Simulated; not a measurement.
**MgO (Fm-3m): convergence test of the k-point mesh from a Python script**

How fine a k-point mesh does MgO (Fm-3m) need? The task is a convergence test of the k-point mesh, for MgO (Fm-3m).

The COD entry's cell or inner coordinates are ideal or old and differ from later refinements, so a difference from it is no clean test against experiment.

Computed with an electronic-structure code through its Python package. Level of theory: DFT PBE+D3(BJ) with three-body term, plane waves, PAW.

## 1. The system

Symmetry: Fm-3m, No. 225, cubic system. The conventional cell has a = 4.217 Å, b = 4.217 Å, c = 4.217 Å, α = 90.00°, β = 90.00°, γ = 90.00°. Mg (site symmetry m-3m) has 6 O at 2.11 Å as nearest neighbours. Around O (site symmetry m-3m) lie 6 Mg at 2.11 Å.

mgo.vasp, read by the script:

```text
MgO
1.0
   0.00000000    2.10850000    2.10850000
   2.10850000    0.00000000    2.10850000
   2.10850000    2.10850000    0.00000000
Mg O
1 1
Direct
   0.00000000    0.00000000    0.00000000
   0.50000000    0.50000000    0.50000000
```

## 2. Script

File run_kconv.py:

```python
# -*- coding: utf-8 -*-
import warnings

import dft as az
from ase.io import read
import matplotlib.pyplot as plt

config = {
    "functional": "pbe",
    "dispersion": "d3bjatm",
    "filling": "fixed",
}

warnings.simplefilter("ignore", az.DeckWarning)

atoms = read("mgo.vasp", format="vasp")
xtal = az.Crystal.from_ase(atoms)

base = (
    xtal.calculation()
    .functional(config["functional"], dispersion=config["dispersion"])
    .occupations(config["filling"])
)

rows = []
for value in [0.9, 0.7, 0.55, 0.45, 0.35]:
    report = base.kpoints(spacing=value).run(threads=1).report
    rows.append((value, report["free_energy_ev"] / len(report["lattice"]["sites"]), report["n_iterations"], report["n_kpoints"]))

print("spacing (1/A)   F/atom (eV)    iterations      k-points")
for row in rows:
    print(f"{str(row[0]):>12s}  {row[1]:12.5f}  {row[2]:12d}  {row[3]:12d}")

for row in rows[:-1]:
    shift = 1000 * (row[1] - rows[-1][1])
    print(f"{row[0]}: {shift:+.2f} meV/atom" + ("  (within 5 meV)" if abs(shift) < 5 else ""))
plt.figure(figsize=(4.5, 3))
plt.plot([str(row[0]) for row in rows], [1000 * (row[1] - rows[-1][1]) for row in rows], "o-")
plt.xlabel("spacing (1/A)")
plt.ylabel("F - F(last) (meV/atom)")
plt.tight_layout()
plt.savefig("kconv.png", dpi=100)
```

## 3. The calls as engine input

The package turns the script's settings into the engine's input (first run):

```yaml
crystal:
  lattice:
    - [0.0, 2.1085, 2.1085]
    - [2.1085, 0.0, 2.1085]
    - [2.1085, 2.1085, 0.0]
  atoms:
    - { symbol: Mg, position: [0.0, 0.0, 0.0] }
    - { symbol: O, position: [0.5, 0.5, 0.5] }
kpoints:
  mp_grid:
    kspacing: 0.9
hamiltonian:
  xc: pbe
  dispersion: d3bjatm
scf:
  occupations:
    method: fixed
```

## 4. Launch

The run is started by

```bash
$ python run_kconv.py
```

Log:

```text
spacing (1/A)   F/atom (eV)    iterations      k-points
         0.9   -1247.28807             6             4
         0.7   -1247.32722             6             8
        0.55   -1247.33250             6            10
        0.45   -1247.33344             6            16
        0.35   -1247.33358             6            29
0.9: +45.51 meV/atom
0.7: +6.36 meV/atom
0.55: +1.08 meV/atom  (within 5 meV)
0.45: +0.14 meV/atom  (within 5 meV)
```

Wall time 5.3 s (1 thread of Arm Neoverse V1, shared host); peak memory 0.39 GiB.

## 5. Inputs of later runs

The engine's inputs for some of the other runs:

Run 2, against run 1:

```diff
@@ -11 +11 @@
-    kspacing: 0.9
+    kspacing: 0.7
```

Run 4, against run 1:

```diff
@@ -11 +11 @@
-    kspacing: 0.9
+    kspacing: 0.45
```

Run 5, against run 1:

```diff
@@ -11 +11 @@
-    kspacing: 0.9
+    kspacing: 0.35
```

## 6. The runs side by side

From the records of these 5 runs:

| run | k spacing | energy from run 5 (meV/atom) | gap on the mesh (eV) | SCF cycles | CPU time (s) |
| --- | --- | --- | --- | --- | --- |
| 1 | 0.9 | 45.51 | 4.67 | 6 | 0.7 |
| 2 | 0.7 | 6.36 | 4.70 | 6 | 0.65 |
| 3 | 0.55 | 1.08 | 4.71 | 6 | 0.67 |
| 4 | 0.45 | 0.14 | 4.71 | 6 | 0.73 |
| 5 | 0.35 | 0.00 | 4.71 | 6 | 0.85 |

## 7. Outcome

| quantity | value |
| --- | --- |
| runs compared | 5 |
| last run but one, from the last | +0.14 meV/atom |
| within 5 meV/atom of the last run from | 0.55 |

**Reading.** From a spacing of 0.55 (5×5×5) on it stays within 5 meV an atom of the value at a spacing of 0.35 (8×8×8); the first row (a spacing of 0.9 (3×3×3)) is off by 45.5 meV and the last but one by 0.14 meV. Notes:
- Of the deposited cell: the entry's cell lengths or inner coordinates differ somewhat from later room-temperature determinations.
- Shifts are counted from the finest mesh, which is itself no proven limit.
